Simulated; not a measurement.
# Ag: relaxing cell and atoms and phonons

Aim: for Ag, 2 runs in a chain (relaxing cell and atoms and phonons).

Computed with an electronic-structure code (DFT PBE, scalar-relativistic, plane waves, PAW, unless a step's input says otherwise).

**Experimental background.**

“Polycyclic aromatic chains on metals and insulating layers by repetitive [3+2] cycloadditions”, 2020, pmc:7083871 quotes, for a bulk crystal of Ag: lattice constant a 4.085 Å.

The results are compared with them further down.

### 1 The starting structure

The structure is cubic, space group Fm-3m (No. 225). Conventional cell: a = 4.090 Å, b = 4.090 Å, c = 4.090 Å, α = 90.00°, β = 90.00°, γ = 90.00°. Around Ag (site symmetry m-3m) lie 12 Ag at 2.89 Å.

Structure file:

```cif
data_structure
_symmetry_space_group_name_H-M 'Fm-3m'
_symmetry_Int_Tables_number 225
_cell_length_a 4.0900
_cell_length_b 4.0900
_cell_length_c 4.0900
_cell_angle_alpha 90.000
_cell_angle_beta 90.000
_cell_angle_gamma 90.000
_cell_volume 68.42
loop_
_atom_site_label
_atom_site_type_symbol
_atom_site_symmetry_multiplicity
_atom_site_Wyckoff_symbol
_atom_site_fract_x
_atom_site_fract_y
_atom_site_fract_z
_atom_site_occupancy
Ag1 Ag 4 a 0.00000 0.00000 0.00000 1
```

### 2 Relaxing cell and atoms: Ag, no spin

input.yaml

```yaml
crystal:
  lattice:
    - [0.0, 2.045, 2.045]
    - [2.045, 0.0, 2.045]
    - [2.045, 2.045, 0.0]
  atoms:
    - { symbol: Ag, position: [0.0, 0.0, 0.0] }
scf:
  occupations: { method: gaussian, width: 0.1 }
output:
  forces: true
  stress: true
  eigenvalues: true
  write_density: true
  write_potential: true
  elf: true
  volumetric_format: npy
hamiltonian:
  xc: pbe
  pseudopotentials: { kind: paw, paw: { folder: soft_1 } }
relax:
  f_tol: 0.003
  max_steps: 60
  cell: { stress_tol: 0.02 }
kpoints:
  mp_grid: { grid: [20, 20, 20] }
```

Run with:

```sh
$ dft run input.yaml --threads 8 --pin off --max-ram 16384MiB --backend cpu --events-out ev --progress --plain --runs-dir out
```

Log:

```text
Warning: RAYON_NUM_THREADS=8 ignored (pool sized by the plan → 8); use --threads N
Engine: dft, x86_64-unknown-linux-gnu
Pseudopotentials: kind: paw
Pseudopotential: Ag, paw, valence charge 19, recommended cutoff 420 eV (normal), <dir>
Functional definition: PBE
  parameter kappa = 0.804
  parameter beta = 0.06672455060314922
  exchange = pbe_x(kappa = kappa, mu = beta*pi^2/3)
  correlation = pbe_c(beta = beta)
Crystal: 1 atoms, lattice volume = 17.104 Å³
Basis set: ecut = 420 eV, 331 PW (Γ), exchange–correlation on 40×40×40 points (8 copies of the dense FFT grid, shifted against one another)
Bands: 14, of which v1, the nominal top of the filled ones, is band 10 counted from 1 (9 counted from 0)
Symmetry: 48 space group operations
Space group: Fm-3m (ITA 225), of the structure as read, at distance tolerance 2.6e-5 Å
k-points: 256 of 8000
Non-local potential: Ag, projectors of the file, l = 0: 3, l = 1: 2, l = 2: 2, l = 3: 1
PAW form: soft (Blöchl's): semilocal exchange-correlation on the pseudo side does not see the compensation charge
PAW one-centre angular grid: Ag, 590 points (default); XC on 64 Gauss nodes
Initial density: superposition of atomic densities (chi_scale 0.1, normalization cell)
Initial wavefunctions: pseudopotential atomic-orbital guess
Functional: x = pbe(κ = 0.804, μ = 0.2195149727645171), c = pbe(β = 0.06672455060314922)
SCF iter   1: F=—  HF=-7590.849171 eV  |F-HF|=—  |Δ(HF+E_count)|=         —  Δρ=6.95e-2  dr2=8.86e-1  ethr=3.10e-3  ⟨swp⟩=4.8  Hψ=17791  notcnv=0
preconditioner: auto → none  [metal: Δε(μ)=0.030 eV  Ē_g=15.659 eV  σ=0.100 eV  W_gap=0.17  n_scr=8 (ndim 8)  ℏωp=29.8 eV  f_vac=0.000  D(μ)=0.26/eV (n_scr^D=0)  sad-step TF]
SCF iter   2: F=—  HF=-7590.636920 eV  |F-HF|=—  |Δ(HF+E_count)|=   2.12e-1  Δρ=2.49e-2  dr2=1.15e-1  ethr=3.10e-3  ⟨swp⟩=2.5  Hψ=7159  notcnv=0  defer=103
SCF iter   3: F=—  HF=-7590.606723 eV  |F-HF|=—  |Δ(HF+E_count)|=   3.02e-2  Δρ=5.89e-3  dr2=3.97e-3  ethr=6.07e-4  ⟨swp⟩=2.6  Hψ=5642  notcnv=0  defer=103
SCF iter   4: F=—  HF=-7590.607519 eV  |F-HF|=—  |Δ(HF+E_count)|=   7.96e-4  Δρ=1.37e-3  dr2=2.49e-4  ethr=2.09e-5  ⟨swp⟩=2.7  Hψ=6765  notcnv=0  defer=103
SCF iter   5: F=—  HF=-7590.607516 eV  |F-HF|=—  |Δ(HF+E_count)|=   2.57e-6  Δρ=4.06e-5  dr2=7.58e-8  ethr=1.31e-6  ⟨swp⟩=2.6  Hψ=5796  notcnv=0  defer=103
SCF iter   6: F=—  HF=-7590.607528 eV  |F-HF|=—  |Δ(HF+E_count)|=   1.18e-5  Δρ=7.04e-6  dr2=8.58e-9  ethr=3.99e-10  ⟨swp⟩=6.7  Hψ=19990  notcnv=0
SCF iter   7: F=-7590.607528 eV  HF=-7590.607528 eV  |F-HF|=2.64e-11  |Δ(HF+E_count)|=  4.67e-10  Δρ=5.58e-7  dr2=5.83e-11  ethr=4.51e-11  ⟨swp⟩=4.1  Hψ=16381  notcnv=0
SCF 1 converged in 7 iterations: F = -7590.607528 eV  dr2 = 5.83e-11
relax step   1: F+E_penalty+E_count = -7590.60752829 eV  Δ(F+E_penalty+E_count) = +0.000e0 eV  max|allowed force component| = 0.000e0 eV/Å  Δτ_max = 0.0000 Å  P = +4.400 GPa  Ω = 17.104 Å³  (7 SCF iters, dr2 threshold 1.00e-7 eV, accepted)
Crystal: 1 atoms, lattice volume = 18.397 Å³
Basis set: ecut = 420 eV, 339 PW (Γ), exchange–correlation on 40×40×40 points (8 copies of the dense FFT grid, shifted against one another)
Initial density: handed on by an earlier stage of this run
Initial wavefunctions: those handed on with the density
iter 1 solved again at ethr=5.27e-5 eV; its pass at ethr=3.10e-3 eV (dr2=1.00e-2 eV) is discarded
SCF iter   1: F=—  HF=-7590.614924 eV  |F-HF|=—  |Δ(HF+E_count)|=         —  Δρ=6.94e-3  dr2=1.03e-2  ethr=5.27e-5  ⟨swp⟩=1.0  Hψ=24865  notcnv=0
preconditioner: auto → none  [metal: Δε(μ)=0.052 eV  Ē_g=15.569 eV  σ=0.100 eV  W_gap=0.28  n_scr=8 (ndim 8)  ℏωp=28.7 eV  f_vac=0.000  D(μ)=0.22/eV (n_scr^D=0)]
SCF iter   2: F=—  HF=-7590.612675 eV  |F-HF|=—  |Δ(HF+E_count)|=   2.25e-3  Δρ=4.26e-3  dr2=1.90e-3  ethr=5.27e-5  ⟨swp⟩=2.1  Hψ=5125  notcnv=0
SCF iter   3: F=—  HF=-7590.612090 eV  |F-HF|=—  |Δ(HF+E_count)|=   5.85e-4  Δρ=1.08e-3  dr2=1.16e-4  ethr=1.00e-5  ⟨swp⟩=2.3  Hψ=5250  notcnv=0
SCF iter   4: F=—  HF=-7590.612077 eV  |F-HF|=—  |Δ(HF+E_count)|=   1.33e-5  Δρ=9.91e-5  dr2=7.11e-7  ethr=6.10e-7  ⟨swp⟩=2.0  Hψ=5747  notcnv=0
SCF iter   5: F=—  HF=-7590.612074 eV  |F-HF|=—  |Δ(HF+E_count)|=   2.39e-6  Δρ=6.80e-6  dr2=2.31e-9  ethr=5.26e-10  ⟨swp⟩=8.0  Hψ=22776  notcnv=0
SCF iter   6: F=-7590.612074 eV  HF=-7590.612074 eV  |F-HF|=1.36e-11  |Δ(HF+E_count)|=   5.16e-9  Δρ=3.18e-7  dr2=1.52e-11  ethr=1.21e-11  ⟨swp⟩=4.0  Hψ=15902  notcnv=0
SCF 2 converged in 6 iterations: F = -7590.612074 eV  dr2 = 1.52e-11
relax step   2: F+E_penalty+E_count = -7590.61207424 eV  Δ(F+E_penalty+E_count) = -4.546e-3 eV  max|allowed force component| = 0.000e0 eV/Å  Δτ_max = 0.0000 Å  P = -2.544 GPa  Ω = 18.397 Å³  energy of the carried Pulay correction = -6.301e-4 eV  (6 SCF iters, dr2 threshold 1.00e-7 eV, accepted)
Crystal: 1 atoms, lattice volume = 17.902 Å³
iter 1 solved again at ethr=7.75e-6 eV; its pass at ethr=3.10e-3 eV (dr2=1.47e-3 eV) is discarded
SCF iter   1: F=—  HF=-7590.617182 eV  |F-HF|=—  |Δ(HF+E_count)|=         —  Δρ=2.61e-3  dr2=1.38e-3  ethr=7.75e-6  ⟨swp⟩=1.3  Hψ=24260  notcnv=0
preconditioner: auto → none  [insulator: Δε(μ)=0.099 eV  Ē_g=15.739 eV  σ=0.100 eV  W_gap=0.51  n_scr=8 (ndim 8)  ℏωp=29.1 eV  f_vac=0.000  D(μ)=0.19/eV (n_scr^D=0)  ε∞_Penn≈4.4]
SCF iter   2: F=—  HF=-7590.616880 eV  |F-HF|=—  |Δ(HF+E_count)|=   3.02e-4  Δρ=1.55e-3  dr2=2.44e-4  ethr=7.28e-6  ⟨swp⟩=2.1  Hψ=5108  notcnv=0
SCF iter   3: F=—  HF=-7590.616797 eV  |F-HF|=—  |Δ(HF+E_count)|=   8.30e-5  Δρ=3.88e-4  dr2=1.41e-5  ethr=1.29e-6  ⟨swp⟩=2.3  Hψ=5297  notcnv=0
SCF iter   4: F=—  HF=-7590.616794 eV  |F-HF|=—  |Δ(HF+E_count)|=   2.46e-6  Δρ=3.29e-5  dr2=7.27e-8  ethr=5.26e-10  ⟨swp⟩=5.8  Hψ=19757  notcnv=0
SCF iter   5: F=-7590.616794 eV  HF=-7590.616794 eV  |F-HF|=4.68e-10  |Δ(HF+E_count)|=   4.90e-8  Δρ=2.41e-6  dr2=2.93e-10  ethr=3.83e-10  ⟨swp⟩=4.0  Hψ=16937  notcnv=0
SCF 3 converged in 5 iterations: F = -7590.616794 eV  dr2 = 2.93e-10
relax step   3: F+E_penalty+E_count = -7590.61679421 eV  Δ(F+E_penalty+E_count) = -4.720e-3 eV  max|allowed force component| = 0.000e0 eV/Å  Δτ_max = 0.0000 Å  P = -0.281 GPa  Ω = 17.902 Å³  energy of the carried Pulay correction = -3.940e-4 eV  (5 SCF iters, dr2 threshold 1.00e-7 eV, accepted)
Crystal: 1 atoms, lattice volume = 17.842 Å³
iter 1 solved again at ethr=7.28e-8 eV; its pass at ethr=3.10e-3 eV (dr2=1.38e-5 eV) is discarded
SCF iter   1: F=—  HF=-7590.616876 eV  |F-HF|=—  |Δ(HF+E_count)|=         —  Δρ=3.18e-4  dr2=2.05e-5  ethr=7.28e-8  ⟨swp⟩=2.0  Hψ=23535  notcnv=0
preconditioner: auto → none  [insulator: Δε(μ)=0.100 eV  Ē_g=15.793 eV  σ=0.100 eV  W_gap=0.51  n_scr=8 (ndim 8)  ℏωp=29.2 eV  f_vac=0.000  D(μ)=0.19/eV (n_scr^D=0)  ε∞_Penn≈4.4]
SCF iter   2: F=—  HF=-7590.616873 eV  |F-HF|=—  |Δ(HF+E_count)|=   3.69e-6  Δρ=1.91e-4  dr2=3.67e-6  ethr=7.28e-8  ⟨swp⟩=2.3  Hψ=5415  notcnv=0
SCF iter   3: F=—  HF=-7590.616872 eV  |F-HF|=—  |Δ(HF+E_count)|=   1.14e-6  Δρ=4.88e-5  dr2=2.19e-7  ethr=1.93e-8  ⟨swp⟩=2.2  Hψ=5155  notcnv=0
SCF iter   4: F=-7590.616872 eV  HF=-7590.616872 eV  |F-HF|=6.95e-10  |Δ(HF+E_count)|=   1.57e-8  Δρ=3.91e-6  dr2=1.00e-9  ethr=5.26e-10  ⟨swp⟩=6.0  Hψ=15727  notcnv=0
SCF 4 converged in 4 iterations: F = -7590.616872 eV  dr2 = 1.00e-9
relax step   4: F+E_penalty+E_count = -7590.61687153 eV  Δ(F+E_penalty+E_count) = -7.732e-5 eV  max|allowed force component| = 0.000e0 eV/Å  Δτ_max = 0.0000 Å  P = +0.022 GPa  Ω = 17.842 Å³  energy of the carried Pulay correction = -3.651e-4 eV  (4 SCF iters, dr2 threshold 1.00e-7 eV, accepted)
Crystal: 1 atoms, lattice volume = 17.846 Å³
iter 1 solved again at ethr=4.03e-10 eV; its pass at ethr=3.10e-3 eV (dr2=7.67e-8 eV) is discarded
SCF iter   1: F=—  HF=-7590.616869 eV  |F-HF|=—  |Δ(HF+E_count)|=         —  Δρ=2.46e-5  dr2=1.16e-7  ethr=4.03e-10  ⟨swp⟩=2.0  Hψ=23514  notcnv=0
preconditioner: auto → none  [insulator: Δε(μ)=0.100 eV  Ē_g=15.794 eV  σ=0.100 eV  W_gap=0.51  n_scr=8 (ndim 8)  ℏωp=29.2 eV  f_vac=0.000  D(μ)=0.19/eV (n_scr^D=0)  ε∞_Penn≈4.4]
SCF iter   2: F=—  HF=-7590.616870 eV  |F-HF|=—  |Δ(HF+E_count)|=   7.98e-7  Δρ=1.35e-5  dr2=1.98e-8  ethr=4.03e-10  ⟨swp⟩=2.7  Hψ=5835  notcnv=0
SCF iter   3: F=-7590.616870 eV  HF=-7590.616870 eV  |F-HF|=3.37e-10  |Δ(HF+E_count)|=   6.76e-9  Δρ=2.82e-6  dr2=7.28e-10  ethr=6.55e-12  ⟨swp⟩=4.4  Hψ=16892  notcnv=0
SCF 5 converged in 3 iterations: F = -7590.616870 eV  dr2 = 7.28e-10
relax step   5: F+E_penalty+E_count = -7590.61686972 eV  Δ(F+E_penalty+E_count) = +1.820e-6 eV  max|allowed force component| = 0.000e0 eV/Å  Δτ_max = 0.0000 Å  P = -0.000 GPa  Ω = 17.846 Å³  energy of the carried Pulay correction = -3.672e-4 eV  (3 SCF iters, dr2 threshold 1.24e-9 eV, accepted)
Initial wavefunctions: pseudopotential atomic-orbital guess (no wavefunctions were taken with the density)
iter 1 solved again at ethr=2.67e-7 eV; its pass at ethr=3.10e-3 eV (dr2=5.07e-5 eV) is discarded
SCF iter   1: F=—  HF=-7590.617184 eV  |F-HF|=—  |Δ(HF+E_count)|=         —  Δρ=1.29e-4  dr2=3.49e-7  ethr=2.67e-7  ⟨swp⟩=2.5  Hψ=26650  notcnv=0
SCF iter   2: F=—  HF=-7590.617191 eV  |F-HF|=—  |Δ(HF+E_count)|=   6.75e-6  Δρ=6.26e-5  dr2=1.46e-7  ethr=1.84e-9  ⟨swp⟩=2.0  Hψ=5814  notcnv=0
SCF iter   3: F=—  HF=-7590.617192 eV  |F-HF|=—  |Δ(HF+E_count)|=   1.21e-6  Δρ=2.90e-5  dr2=1.88e-8  ethr=7.68e-10  ⟨swp⟩=2.2  Hψ=4928  notcnv=0
SCF iter   4: F=—  HF=-7590.617192 eV  |F-HF|=—  |Δ(HF+E_count)|=   3.17e-7  Δρ=3.36e-6  dr2=2.58e-10  ethr=9.90e-11  ⟨swp⟩=2.6  Hψ=5770  notcnv=0
SCF iter   5: F=-7590.617192 eV  HF=-7590.617192 eV  |F-HF|=1.82e-12  |Δ(HF+E_count)|=   4.56e-9  Δρ=1.20e-7  dr2=6.05e-13  ethr=1.00e-12  ⟨swp⟩=3.4  Hψ=14605  notcnv=0
SCF 6 converged in 5 iterations: F = -7590.617192 eV  dr2 = 6.05e-13
relax step   6: F+E_penalty+E_count = -7590.61719243 eV  Δ(F+E_penalty+E_count) = -3.227e-4 eV  max|allowed force component| = 0.000e0 eV/Å  Δτ_max = 0.0000 Å  P = -0.020 GPa  Ω = 17.846 Å³  stress off target by 1.98e-2 GPa  SCF on the basis re-selected at this cell (its energy is not comparable with the rows above)  (5 SCF iters)
basis re-selected at this cell: Δ(F+E_penalty+E_count) = -3.227e-4 eV, ΔP = -0.020 GPa vs the last step (what re-selecting the basis moved, of the pressure what is left beyond the Pulay correction that the steps carried, after the strain that the cell walked since its last selection, with what the two solves' SCF thresholds leave and, on support functions, any second-order correction that the steps lacked; it is no measure of the basis error at this ecutwfc). This SCF's stress stands 1.98e-2 GPa from its target on what of the cell is left free (relax.cell.stress_tol is 2.00e-2 GPa) and its largest allowed force component is 0.00e0 eV/Å (relax.f_tol is 3.00e-3 eV/Å): within both
SCF converged after 5 iterations
Free energy (F): -7590.617192 eV
Harris-Foulkes:  -7590.617192 eV  (|F-HF|=1.82e-12)
Internal energy: -7590.616238 eV  (E = F + TS)
E sigma→0 (E₀):  -7590.616715 eV
Entropy (-TS):   -0.000954 eV (-0.954 meV/atom)
Fermi energy:    16.238715 eV
--- Per-component energies (eV) ---
  E_band       = -252.968656
  E_kinetic    = 467.342155
  E_local      = -2154.614464  (includes V_loc(G=0)·N_el)
  E_nonlocal   = 31.710386
  E_hartree    = 1051.875449
  E_xc         = -158.874500
  E_vxc        = -201.070339  (∫ρ·V_xc dr)
  E_paw        = -3955.381840  (= ΣΔE_a)
  E_vpaw       = -500.087701  (= ΣTr[D̂ρ^β])
  E_aug_tail   = 0.000405  (compensation charges beyond the density's cutoff)
  E_ewald      = -2872.673828
  E_smearing   = -0.000954  (= −TS)
  E_closure    = 0.000000  (closes the sum)
  Σ components = -7590.617192   (vs F -7590.617192, Δ=0.00e0)
--- Forces (eV/Å), atoms counted from 1 ---
  atom   1  Ag    -0.00000000     0.00000000    -0.00000000
  max |Σ_I F_I| component: 5.34e-32 eV/Å
--- Stress (GPa, compression-positive) ---
       -0.019814       0.000000       0.000000
        0.000000      -0.019814      -0.000000
        0.000000      -0.000000      -0.019814
  P = ⅓ Tr σ = -0.0198 GPa (-0.198 kbar)
--- Band table (eV; the first three rows and the last of 256) ---
  k-point 0: bands = ["-75.6139", "-39.0123", "-39.0123", "-39.0123", "8.7862", "11.6151", "11.6151", "11.6151", "12.5732", "12.5732", "32.0378", "35.3344", "35.3344", "35.3344"]
  k-point 1: bands = ["-75.6135", "-39.0156", "-39.0128", "-39.0128", "8.8620", "11.5983", "11.6356", "11.6356", "12.5654", "12.5654", "32.0463", "34.6528", "35.3575", "35.3575"]
  k-point 2: bands = ["-75.6126", "-39.0254", "-39.0143", "-39.0143", "9.0831", "11.5569", "11.6908", "11.6908", "12.5485", "12.5485", "31.8657", "33.4159", "35.4127", "35.4127"]
  k-point 255: bands = ["-75.5957", "-39.1038", "-39.1038", "-39.0658", "10.8040", "11.3698", "11.3698", "12.5862", "13.5047", "22.0218", "22.0218", "22.9126", "24.1760", "38.3071"]
--- Relaxed structure (5 steps of the walk, 5 accepted, 1 SCFs on fresh bases) ---
  F+E_penalty+E_count = -7590.61719243 eV   max|allowed force component| = 0.000e0 eV/Å   (the final SCF, on the basis selected at the relaxed cell)
  cell:  # Å, volume = 17.8462 Å³
    - [-9.872283313735207e-35, 2.0741443033000126, 2.0741443033000126]
    - [2.0741443033000126, -1.6559959106910668e-34, 2.0741443033000126]
    - [2.0741443033000126, 2.0741443033000126, 9.235361809623256e-35]
  atoms:
    - { symbol: Ag, position: [0.0, 0.0, 0.0] }
```

It took 3.2 s on 8 threads of Intel Xeon Platinum 8488C (Sapphire Rapids), shared host; peak memory 0.43 GiB.

Relaxation path:

```
step  E - E(step 1) (eV/cell)  largest force component (eV/Å)  pressure (GPa)  volume (Å³)
   1                   0.0000                          0.0000            4.40        17.10
   2                  -0.0045                          0.0000           -2.54        18.40
   3                  -0.0093                          0.0000           -0.28        17.90
   4                  -0.0093                          0.0000            0.02        17.84
   5                  -0.0093                          0.0000            0.00        17.85
   6                  -0.0097                          0.0000           -0.02        17.85
```

Step 1 is the start. Step 6 repeats the geometry before it on a plane-wave basis chosen anew for that cell, so its energy need not be comparable with the rows above.

Lengths and angles in the start's conventional setting:

|  | before | after | change |
| --- | --- | --- | --- |
| a (Å) | 4.090 | 4.148 | +1.4 % |
| b (Å) | 4.090 | 4.148 | +1.4 % |
| c (Å) | 4.090 | 4.148 | +1.4 % |
| volume (Å³/atom) | 17.10 | 17.85 | +4.3 % |
| shortest distance (Å) | 2.892 | 2.933 | +1.4 % |
| space group (0.01 Å) | Fm-3m | Fm-3m | same |

Forces and stress were held to the start's 48 operations: a distortion of lower symmetry was not tested.

Axes a, b and c in the maps are those of this run's conventional cell (a, b, c = 4.148, 4.148, 4.148 Å).

Density in a lattice plane of the grid's cell (edges 4.15 and 4.15 Å, at 0.000 of the third edge), which holds Ag.

Ten even steps from ' ' (0.09 e/Å³) to '@' (23.23 e/Å³):
```
%%##++::..                              ..::++##
++==--..                                  ..--==
::....                                      ....
                                                
                                                
                                                
                    ....::....                  
                  ..--==++==--..                
                ..::++##%%##++::..              
                ..--**%%@@%%**--..              
                ..::++##%%##++::..              
                  ..--==++==--..                
                    ....::....                  
                                                
                                                
                                                
::....                                      ....
++==--..                                  ..--==
%%##++::..                              ..::++##
@@%%**--..                              ..--**%%
```
Columns run along the first of these edges and rows up along the second, over one cell in 24 and 20 even steps from the bottom left corner. Atoms in the plane (fractional): Ag at (0.00, 0.00), Ag at (0.50, 0.50).

ELF in the same plane.

Values, 12 rows by 12 columns:
```
0.65 0.54 0.40 0.22 0.16 0.16 0.16 0.16 0.16 0.22 0.40 0.54
0.45 0.40 0.28 0.17 0.16 0.16 0.16 0.16 0.16 0.17 0.28 0.40
0.25 0.22 0.17 0.16 0.17 0.22 0.25 0.22 0.17 0.16 0.17 0.22
0.16 0.16 0.16 0.17 0.28 0.40 0.45 0.40 0.28 0.17 0.16 0.16
0.16 0.16 0.16 0.22 0.40 0.54 0.65 0.54 0.40 0.22 0.16 0.16
0.16 0.16 0.16 0.25 0.45 0.65 0.88 0.65 0.45 0.25 0.16 0.16
0.16 0.16 0.16 0.22 0.40 0.54 0.65 0.54 0.40 0.22 0.16 0.16
0.16 0.16 0.16 0.17 0.28 0.40 0.45 0.40 0.28 0.17 0.16 0.16
0.25 0.22 0.17 0.16 0.17 0.22 0.25 0.22 0.17 0.16 0.17 0.22
0.45 0.40 0.28 0.17 0.16 0.16 0.16 0.16 0.16 0.17 0.28 0.40
0.65 0.54 0.40 0.22 0.16 0.16 0.16 0.16 0.16 0.22 0.40 0.54
0.88 0.65 0.45 0.25 0.16 0.16 0.16 0.16 0.16 0.25 0.45 0.65
```
Columns run along the first of these edges and rows up along the second, over one cell in 12 and 12 even steps from the bottom left corner. Atoms in the plane (fractional): Ag at (0.00, 0.00), Ag at (0.50, 0.50).

Both are smooth fields of the valence electrons: close to the nuclei they are not physical.

[end of part 1 of 2]
